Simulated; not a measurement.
# FeNi: biaxial against axial strain, part 2 of 2

This session takes FeNi and sets out to strain the cell in the xy plane and along z independently.

DFT PBEsol, scalar-relativistic, plane waves, PAW.

**12. At p = -0.050, q = -0.025**

input.yaml reads:

```yaml
crystal:
  lattice:
    - [2.40635, 0.0, 0.0]
    - [0.0, 2.40635, 0.0]
    - [0.0, 0.0, 3.49245]
  atoms:
    - { symbol: Fe, position: [0.0, 0.0, 0.0], spin: 2.97 }
    - { symbol: Ni, position: [0.5, 0.5, 0.5], spin: 0.78 }
basis:
  ecutwfc: 420
kpoints:
  mp_grid: { grid: [18, 18, 14] }
hamiltonian:
  xc: pbesol
scf:
  occupations: { method: gaussian, width: 0.15 }
output:
  forces: true
  stress: true
  eigenvalues: true
  populations: true
magnetization:
  spin_polarized: true
```

The run is started by

```console
$ dft run input.yaml --threads 1 --pin off --max-ram 2560MiB --backend cpu --events-out ev --progress --plain --runs-dir out
```

What it wrote (excerpt; [...] marks lines left out):

```text
[...]
SCF converged after 12 iterations
Magnetization: 3.0051 μB (18.5026 up, 15.4974 down)
Absolute magnetization: 3.2158 μB (∫|ρ↑−ρ↓|, with the PAW one-centre terms)
Spin contamination: 0.0563 ħ² per cell (⟨S²⟩ above its minimum at these occupations)
Per-site moments (μB) at R_I (Å): [(2.37942936191114, 0.9926193750000001), (0.6753271793308935, 0.9926193750000001)]
Free energy (F): -10253.881608 eV
[...]
E sigma→0 (E₀):  -10253.874631 eV
Entropy (-TS):   -0.013953 eV (-6.976 meV/atom)
Fermi energy:    20.561622 eV
[...]
--- Forces (eV/Å), atoms counted from 1 ---
  atom   1  Fe    -0.00000000    -0.00000000     0.00000000
  atom   2  Ni     0.00000000     0.00000000     0.00000000
[...]
--- Stress (GPa, compression-positive) ---
       15.598358       0.000000       0.000000
        0.000000      15.598358       0.000000
        0.000000       0.000000      14.122563
  P = ⅓ Tr σ = 15.1064 GPa (151.064 kbar)
--- Band table (eV; the first three rows and the last of 880) ---
  k-point 0 ↑: bands = ["-83.0501", "-67.4826", "-43.6076", "-43.4727", "-43.4727", "-33.7622", "-33.4161", "-33.4161", "10.9354", "14.8602", "15.6439", "17.7369", "17.8926", "17.8926", "18.9577", "19.2689", "20.1248", "20.3727", "20.3727", "22.6153", "30.4537", "36.4524", "36.4524"]
[...]
--- Löwdin populations: 2 sites ---
  site symbol       q [e]    m [muB]
     0     Fe     15.8171     2.4380
     1     Ni     17.7423     0.6579
  spilling = 0.012957 (of n_electrons = 34.000000)
```

Run time: 40 s. Hardware: 1 thread of Arm Neoverse V2, shared host; peak memory 0.59 GiB.

**13. p = -0.050, q = 0.025**

Edit input.yaml of step 12 so:

```diff
@@ -4,3 +4,3 @@
     - [0.0, 2.40635, 0.0]
-    - [0.0, 0.0, 3.49245]
+    - [0.0, 0.0, 3.67155]
   atoms:
```

The run is started by

```console
$ dft run input.yaml --threads 1 --pin off --max-ram 2560MiB --backend cpu --events-out ev --progress --plain --runs-dir out
```

What it wrote (excerpt; [...] marks lines left out):

```text
[...]
SCF converged after 11 iterations
Magnetization: 3.0338 μB (18.5169 up, 15.4831 down)
Absolute magnetization: 3.2706 μB (∫|ρ↑−ρ↓|, with the PAW one-centre terms)
Spin contamination: 0.0666 ħ² per cell (⟨S²⟩ above its minimum at these occupations)
Per-site moments (μB) at R_I (Å): [(2.4414204982930836, 0.9926193750000001), (0.6514117804914457, 0.9926193750000001)]
Free energy (F): -10253.906852 eV
[...]
E sigma→0 (E₀):  -10253.899405 eV
Entropy (-TS):   -0.014893 eV (-7.446 meV/atom)
Fermi energy:    19.314560 eV
[...]
--- Forces (eV/Å), atoms counted from 1 ---
  atom   1  Fe    -0.00000000     0.00000000     0.00000000
  atom   2  Ni     0.00000000     0.00000000     0.00000000
[...]
--- Stress (GPa, compression-positive) ---
        6.076747       0.000000       0.000000
        0.000000       6.076747       0.000000
        0.000000       0.000000      -5.415402
  P = ⅓ Tr σ = 2.2460 GPa (22.460 kbar)
--- Band table (eV; the first three rows and the last of 880) ---
  k-point 0 ↑: bands = ["-84.1029", "-68.7339", "-44.6772", "-44.5137", "-44.5137", "-35.0076", "-34.6631", "-34.6631", "10.0524", "13.9400", "14.7414", "16.4358", "16.9356", "16.9356", "17.5657", "18.2707", "18.8795", "19.0546", "19.0546", "20.5985", "27.8906", "35.5820", "35.5820"]
[...]
--- Löwdin populations: 2 sites ---
  site symbol       q [e]    m [muB]
     0     Fe     15.7974     2.5007
     1     Ni     17.7548     0.6325
  spilling = 0.013173 (of n_electrons = 34.000000)
```

Wall time 40 s (1 thread of Arm Neoverse V2, shared host); peak memory 0.61 GiB.

**14. At p = -0.025, q = -0.050**

Edit input.yaml of step 13 so:

```diff
@@ -2,5 +2,5 @@
   lattice:
-    - [2.40635, 0.0, 0.0]
-    - [0.0, 2.40635, 0.0]
-    - [0.0, 0.0, 3.67155]
+    - [2.469675, 0.0, 0.0]
+    - [0.0, 2.469675, 0.0]
+    - [0.0, 0.0, 3.4029]
   atoms:
```

The run is started by

```console
$ dft run input.yaml --threads 1 --pin off --max-ram 2560MiB --backend cpu --events-out ev --progress --plain --runs-dir out
```

What it wrote (excerpt; [...] marks lines left out):

```text
Warning: RAYON_NUM_THREADS=1 ignored (pool sized by the plan → 1); use --threads N
[...]
[... 4 set-up lines as earlier in the session ...]
[...]
Crystal: 2 atoms, lattice volume = 20.755 Å³
Basis set: ecut = 420 eV, 387 PW (Γ), exchange–correlation on 36×36×48 points (8 copies of the dense FFT grid, shifted against one another)
Bands: 23, of which v1, the nominal top of the filled ones, is band 17 counted from 1 (16 counted from 0)
[... 2 set-up lines as earlier in the session ...]
Magnetic group: BNS 123.339 (UNI 999), of the structure as read, at distance tolerance 2.7e-5 Å
k-points: 440 of 4536
[...]
Starting moments: Σ|m| = 3.75 μB on 2 of 2 sites
[...]
Absolute magnetization: 3.3525 μB (∫|ρ↑−ρ↓|, with the PAW one-centre terms)
Spin contamination: 0.0597 ħ² per cell (⟨S²⟩ above its minimum at these occupations)
Per-site moments (μB) at R_I (Å): [(2.486115370755237, 1.0057372119173105), (0.701518880523889, 1.0057372119173105)]
Free energy (F): -10253.908210 eV
[...]
E sigma→0 (E₀):  -10253.901574 eV
Entropy (-TS):   -0.013272 eV (-6.636 meV/atom)
Fermi energy:    19.967340 eV
[...]
--- Forces (eV/Å), atoms counted from 1 ---
  atom   1  Fe    -0.00000000     0.00000000     0.00000000
  atom   2  Ni     0.00000000    -0.00000000    -0.00000000
[...]
--- Stress (GPa, compression-positive) ---
        6.717433      -0.000000       0.000000
       -0.000000       6.717433      -0.000000
        0.000000      -0.000000      13.520203
  P = ⅓ Tr σ = 8.9850 GPa (89.850 kbar)
--- Band table (eV; the first three rows and the last of 880) ---
[... band rows left out ...]
[...]
--- Löwdin populations: 2 sites ---
  site symbol       q [e]    m [muB]
     0     Fe     15.8073     2.5459
     1     Ni     17.7471     0.6830
  spilling = 0.013107 (of n_electrons = 34.000000)
```

It took 40 s on 1 thread of Arm Neoverse V2, shared host; peak memory 0.6 GiB.

**15. Point p = -0.025, q = 0.000**

Edit input.yaml of step 14 so:

```diff
@@ -4,3 +4,3 @@
     - [0.0, 2.469675, 0.0]
-    - [0.0, 0.0, 3.4029]
+    - [0.0, 0.0, 3.582]
   atoms:
```

The run is started by

```console
$ dft run input.yaml --threads 1 --pin off --max-ram 2560MiB --backend cpu --events-out ev --progress --plain --runs-dir out
```

What it wrote (excerpt; [...] marks lines left out):

```text
[...]
SCF converged after 12 iterations
Magnetization: 3.1687 μB (18.5843 up, 15.4157 down)
Absolute magnetization: 3.4151 μB (∫|ρ↑−ρ↓|, with the PAW one-centre terms)
Spin contamination: 0.0697 ħ² per cell (⟨S²⟩ above its minimum at these occupations)
Per-site moments (μB) at R_I (Å): [(2.558636526926021, 1.0187409375), (0.67558905079392, 1.0187409375)]
Free energy (F): -10253.935554 eV
[...]
E sigma→0 (E₀):  -10253.928781 eV
Entropy (-TS):   -0.013546 eV (-6.773 meV/atom)
Fermi energy:    18.723629 eV
[...]
--- Forces (eV/Å), atoms counted from 1 ---
  atom   1  Fe    -0.00000000    -0.00000000     0.00000000
  atom   2  Ni     0.00000000     0.00000000     0.00000000
[...]
--- Stress (GPa, compression-positive) ---
       -2.355949       0.000000       0.000000
        0.000000      -2.355949       0.000000
        0.000000       0.000000      -4.723046
  P = ⅓ Tr σ = -3.1450 GPa (-31.450 kbar)
--- Band table (eV; the first three rows and the last of 880) ---
  k-point 0 ↑: bands = ["-84.7207", "-69.3784", "-45.2742", "-45.1618", "-45.1618", "-35.6638", "-35.3443", "-35.3443", "9.5836", "13.4665", "14.1904", "16.0598", "16.2003", "16.2003", "17.1291", "17.4371", "18.1655", "18.3850", "18.3850", "20.6800", "27.8282", "33.8044", "33.8044"]
[...]
--- Löwdin populations: 2 sites ---
  site symbol       q [e]    m [muB]
     0     Fe     15.7861     2.6136
     1     Ni     17.7613     0.6592
  spilling = 0.013312 (of n_electrons = 34.000000)
```

Wall time 40 s (1 thread of Arm Neoverse V2, shared host); peak memory 0.61 GiB.

**16. Point p = -0.025, q = 0.050**

Edit input.yaml of step 15 so:

```diff
@@ -4,3 +4,3 @@
     - [0.0, 2.469675, 0.0]
-    - [0.0, 0.0, 3.582]
+    - [0.0, 0.0, 3.7611]
   atoms:
```

The run is started by

```console
$ dft run input.yaml --threads 1 --pin off --max-ram 2560MiB --backend cpu --events-out ev --progress --plain --runs-dir out
```

What it wrote (excerpt; [...] marks lines left out):

```text
[...]
SCF converged after 12 iterations
Magnetization: 3.2036 μB (18.6018 up, 15.3982 down)
Absolute magnetization: 3.4742 μB (∫|ρ↑−ρ↓|, with the PAW one-centre terms)
Spin contamination: 0.0809 ħ² per cell (⟨S²⟩ above its minimum at these occupations)
Per-site moments (μB) at R_I (Å): [(2.621144156600805, 1.0187409375), (0.6571494030626812, 1.0187409375)]
Free energy (F): -10253.853359 eV
[...]
E sigma→0 (E₀):  -10253.845793 eV
Entropy (-TS):   -0.015132 eV (-7.566 meV/atom)
Fermi energy:    17.604025 eV
[...]
--- Forces (eV/Å), atoms counted from 1 ---
  atom   1  Fe     0.00000000     0.00000000     0.00000000
  atom   2  Ni     0.00000000     0.00000000     0.00000000
[...]
--- Stress (GPa, compression-positive) ---
       -8.280827       0.000000       0.000000
        0.000000      -8.280827       0.000000
        0.000000       0.000000     -18.641530
  P = ⅓ Tr σ = -11.7344 GPa (-117.344 kbar)
--- Band table (eV; the first three rows and the last of 880) ---
  k-point 0 ↑: bands = ["-85.6729", "-70.5198", "-46.2460", "-46.1028", "-46.1028", "-36.8051", "-36.4802", "-36.4802", "8.7988", "12.6103", "13.3515", "14.8941", "15.3139", "15.3139", "15.8765", "16.4948", "17.0674", "17.1982", "17.1982", "18.8590", "25.4655", "33.0334", "33.0334"]
[...]
--- Löwdin populations: 2 sites ---
  site symbol       q [e]    m [muB]
     0     Fe     15.7680     2.6767
     1     Ni     17.7733     0.6394
  spilling = 0.013493 (of n_electrons = 34.000000)
```

Wall time 43 s (1 thread of Arm Neoverse V2, shared host); peak memory 0.62 GiB.

**17. Point p = 0.000, q = -0.025**

Edit input.yaml of step 16 so:

```diff
@@ -2,5 +2,5 @@
   lattice:
-    - [2.469675, 0.0, 0.0]
-    - [0.0, 2.469675, 0.0]
-    - [0.0, 0.0, 3.7611]
+    - [2.533, 0.0, 0.0]
+    - [0.0, 2.533, 0.0]
+    - [0.0, 0.0, 3.49245]
   atoms:
```

The run is started by

```console
$ dft run input.yaml --threads 1 --pin off --max-ram 2560MiB --backend cpu --events-out ev --progress --plain --runs-dir out
```

What it wrote (excerpt; [...] marks lines left out):

```text
[...]
SCF converged after 11 iterations
Magnetization: 3.2723 μB (18.6362 up, 15.3638 down)
Absolute magnetization: 3.5247 μB (∫|ρ↑−ρ↓|, with the PAW one-centre terms)
Spin contamination: 0.0723 ħ² per cell (⟨S²⟩ above its minimum at these occupations)
Per-site moments (μB) at R_I (Å): [(2.6386950126301003, 1.0318558876887363), (0.7027568632569358, 1.0318558876887363)]
Free energy (F): -10253.911242 eV
[...]
E sigma→0 (E₀):  -10253.903761 eV
Entropy (-TS):   -0.014962 eV (-7.481 meV/atom)
Fermi energy:    18.212567 eV
[...]
--- Forces (eV/Å), atoms counted from 1 ---
  atom   1  Fe    -0.00000000     0.00000000     0.00000000
  atom   2  Ni     0.00000000     0.00000000     0.00000000
[...]
--- Stress (GPa, compression-positive) ---
       -8.856618       0.000000       0.000000
        0.000000      -8.856618       0.000000
        0.000000       0.000000      -4.340334
  P = ⅓ Tr σ = -7.3512 GPa (-73.512 kbar)
--- Band table (eV; the first three rows and the last of 880) ---
  k-point 0 ↑: bands = ["-85.2766", "-69.9603", "-45.8024", "-45.7465", "-45.7465", "-36.2444", "-35.9590", "-35.9590", "9.1638", "13.0491", "13.6798", "15.5548", "15.5548", "15.7205", "16.6699", "16.7184", "17.5305", "17.7788", "17.7788", "20.8608", "27.8718", "32.1640", "32.1640"]
[...]
--- Löwdin populations: 2 sites ---
  site symbol       q [e]    m [muB]
     0     Fe     15.7758     2.6934
     1     Ni     17.7673     0.6868
  spilling = 0.013438 (of n_electrons = 34.000000)
```

It took 39 s on 1 thread of Arm Neoverse V2, shared host; peak memory 0.62 GiB.

**18. At p = 0.000, q = 0.025**

Edit input.yaml of step 17 so:

```diff
@@ -4,3 +4,3 @@
     - [0.0, 2.533, 0.0]
-    - [0.0, 0.0, 3.49245]
+    - [0.0, 0.0, 3.67155]
   atoms:
```

The run is started by

```console
$ dft run input.yaml --threads 1 --pin off --max-ram 2560MiB --backend cpu --events-out ev --progress --plain --runs-dir out
```

What it wrote (excerpt; [...] marks lines left out):

```text
Warning: RAYON_NUM_THREADS=1 ignored (pool sized by the plan → 1); use --threads N
[...]
[... 4 set-up lines as earlier in the session ...]
[...]
Crystal: 2 atoms, lattice volume = 23.557 Å³
Basis set: ecut = 420 eV, 477 PW (Γ), exchange–correlation on 36×36×50 points (8 copies of the dense FFT grid, shifted against one another)
Bands: 23, of which v1, the nominal top of the filled ones, is band 17 counted from 1 (16 counted from 0)
[... 2 set-up lines as earlier in the session ...]
Magnetic group: BNS 123.339 (UNI 999), of the structure as read, at distance tolerance 2.9e-5 Å
k-points: 440 of 4536
[...]
Starting moments: Σ|m| = 3.75 μB on 2 of 2 sites
[...]
Absolute magnetization: 3.5776 μB (∫|ρ↑−ρ↓|, with the PAW one-centre terms)
Spin contamination: 0.0830 ħ² per cell (⟨S²⟩ above its minimum at these occupations)
Per-site moments (μB) at R_I (Å): [(2.7034835998393905, 1.0448625), (0.6752594394068445, 1.0448625)]
Free energy (F): -10253.831406 eV
[...]
E sigma→0 (E₀):  -10253.824051 eV
Entropy (-TS):   -0.014710 eV (-7.355 meV/atom)
Fermi energy:    17.087316 eV
[...]
--- Forces (eV/Å), atoms counted from 1 ---
  atom   1  Fe    -0.00000000     0.00000000     0.00000000
  atom   2  Ni     0.00000000    -0.00000000    -0.00000000
[...]
--- Stress (GPa, compression-positive) ---
      -14.669812      -0.000000       0.000000
       -0.000000     -14.669812      -0.000000
        0.000000      -0.000000     -17.343612
  P = ⅓ Tr σ = -15.5611 GPa (-155.611 kbar)
--- Band table (eV; the first three rows and the last of 880) ---
[... band rows left out ...]
[...]
--- Löwdin populations: 2 sites ---
  site symbol       q [e]    m [muB]
     0     Fe     15.7575     2.7532
     1     Ni     17.7800     0.6611
  spilling = 0.013604 (of n_electrons = 34.000000)
```

Run time: 43 s. Hardware: 1 thread of Arm Neoverse V2, shared host; peak memory 0.63 GiB.

**19. At p = 0.025, q = -0.050**

Edit input.yaml of step 18 so:

```diff
@@ -2,5 +2,5 @@
   lattice:
-    - [2.533, 0.0, 0.0]
-    - [0.0, 2.533, 0.0]
-    - [0.0, 0.0, 3.67155]
+    - [2.596325, 0.0, 0.0]
+    - [0.0, 2.596325, 0.0]
+    - [0.0, 0.0, 3.4029]
   atoms:
```

The run is started by

```console
$ dft run input.yaml --threads 1 --pin off --max-ram 2560MiB --backend cpu --events-out ev --progress --plain --runs-dir out
```

What it wrote (excerpt; [...] marks lines left out):

```text
[...]
SCF converged after 12 iterations
Magnetization: 3.3684 μB (18.6842 up, 15.3158 down)
Absolute magnetization: 3.6185 μB (∫|ρ↑−ρ↓|, with the PAW one-centre terms)
Spin contamination: 0.0729 ħ² per cell (⟨S²⟩ above its minimum at these occupations)
Per-site moments (μB) at R_I (Å): [(2.689461898047994, 1.0325183880350595), (0.7477125928724133, 1.0325183880350595)]
Free energy (F): -10253.847671 eV
[...]
E sigma→0 (E₀):  -10253.839167 eV
Entropy (-TS):   -0.017007 eV (-8.503 meV/atom)
Fermi energy:    17.766408 eV
[...]
--- Forces (eV/Å), atoms counted from 1 ---
  atom   1  Fe    -0.00000000     0.00000000     0.00000000
  atom   2  Ni     0.00000000    -0.00000000     0.00000000
[...]
--- Stress (GPa, compression-positive) ---
      -13.646576       0.000000       0.000000
        0.000000     -13.646576       0.000000
        0.000000       0.000000      -4.523538
  P = ⅓ Tr σ = -10.6056 GPa (-106.056 kbar)
--- Band table (eV; the first three rows and the last of 880) ---
  k-point 0 ↑: bands = ["-85.7816", "-70.4906", "-46.2812", "-46.2759", "-46.2759", "-36.7657", "-36.5174", "-36.5174", "8.7862", "12.6751", "13.2060", "14.9898", "14.9898", "15.4108", "15.9617", "16.3146", "16.9648", "17.2245", "17.2245", "21.1390", "28.0084", "30.6446", "30.6446"]
[...]
--- Löwdin populations: 2 sites ---
  site symbol       q [e]    m [muB]
     0     Fe     15.7649     2.7480
     1     Ni     17.7739     0.7307
  spilling = 0.013564 (of n_electrons = 34.000000)
```

It took 39 s on 1 thread of Arm Neoverse V2, shared host; peak memory 0.63 GiB.

**20. All points together**

Energy above the undisturbed cell in meV/atom; points alike by symmetry are filled in, and a dash was not computed:

| p \ q | -0.050 | -0.025 | 0.000 | 0.025 | 0.050 |
| --- | --- | --- | --- | --- | --- |
| -0.050 | 32.9 | 0.7 | -13.5 | -11.9 | 3.2 |
| -0.025 | -12.6 | – | -26.3 | – | 14.8 |
| 0.000 | -15.0 | -14.1 | 0.0 | 25.8 | 61.7 |
| 0.025 | 17.6 | – | – | – | – |
| 0.050 | 78.3 | – | 141.0 | – | 236.8 |

Pressure in GPa:

| p \ q | -0.050 | -0.025 | 0.000 | 0.025 | 0.050 |
| --- | --- | --- | --- | --- | --- |
| -0.050 | 23.2 | 15.1 | 8.2 | 2.2 | -2.7 |
| -0.025 | 9.0 | – | -3.1 | – | -11.7 |
| 0.000 | -2.0 | -7.4 | -11.8 | -15.6 | -18.6 |
| 0.025 | -10.6 | – | – | – | – |
| 0.050 | -17.2 | – | -23.3 | – | -27.4 |

**21. Results**

What follows sums up all 2 parts.

| quantity | value |
| --- | --- |
| highest point | 236.8 meV/atom at (p, q) = (0.050, 0.050) |
| lowest point away from the origin | -26.3 meV/atom at (-0.025, 0.000) |

**Reading.** Of the points run, the lowest is (-0.025, 0.000), 26.3 meV/atom below the undisturbed cell, which was taken as given and not relaxed at this level. At |p| = |q| = 0.050, points where p and q have the same sign cost 134.8 meV/atom on average, those of opposite sign 40.8: stretching in the plane is cheaper with a contraction along z.
